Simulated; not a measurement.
## InCu under changes of volume

One of the cells (18.641 Å³/atom); the others are scaled copies at fixed shape and fractional positions:

```
In Cu
1.0
     4.17664    0.00000    0.00000
    -2.08832    3.61707    0.00000
     0.00000    0.00000    4.93565
In Cu
2 2
Cartesian
  2.0883 1.2057 3.7017
  0.0000 2.4114 1.2339
  0.0000 0.0000 0.0000
  0.0000 0.0000 2.4678
```

The cell comes from a database or a generator and needn't be the stable form of this composition.

```yaml
Program: an electronic-structure code
Functional: LDA
Potentials_or_basis: built-in PAW
Cutoff: "420 eV (not typed: the program's choice for these potentials)"
k_mesh: 7 × 7 × 6
Occupations: fermi-dirac, width 0.05 eV
Spin: no spin polarisation
```

| volume (Å³/atom) | energy over the lowest point (meV/atom) | pressure (GPa) |
| --- | --- | --- |
| 17.523 | 0.00 | 0.0 |
| 17.895 | 2.41 | -1.9 |
| 18.268 | 9.06 | -3.6 |
| 18.641 | ? | ? |
| 19.014 | 32.96 | -6.4 |
| 19.387 | 49.33 | -7.6 |
| 19.759 | 68.14 | -8.5 |

Question: What does the run at 18.641 Å³/atom give?

Answer: Energy over the lowest point 19.39 meV/atom; pressure -5.1 GPa.

Worked out: A Birch-Murnaghan fit of order 3 (a polynomial in V^(-2/3)) to the other rows has its minimum at 17.51 Å³/atom, just outside them, with B0 = V·E''(V) = 97 GPa and B' = 5.2 at fixed shape and positions, which overstates the stiffness. It gives 19.39 meV/atom at 18.641 Å³/atom, against the run's 19.39, and -dE/dV = -5.2 GPa, against -5.1.

Energies are extrapolated to zero smearing.

Caveats: the PAW data sets come from PBE, with cores solved anew for the run's functional, which leaves a small shift of forces and pressure.

Run times: 7 timed runs behind this (LDA single point; inputs of 4 atoms) took 0.82 to 1.2 s of wall time each (median 1 s), on 2 threads of AMD EPYC 9R45 (Zen 5). Launch command: `dft run input.yaml --threads 2 --pin off --max-ram 5632MiB --backend cpu --events-out ev --progress --plain --runs-dir out`. The hosts were shared, and the program was a development build.
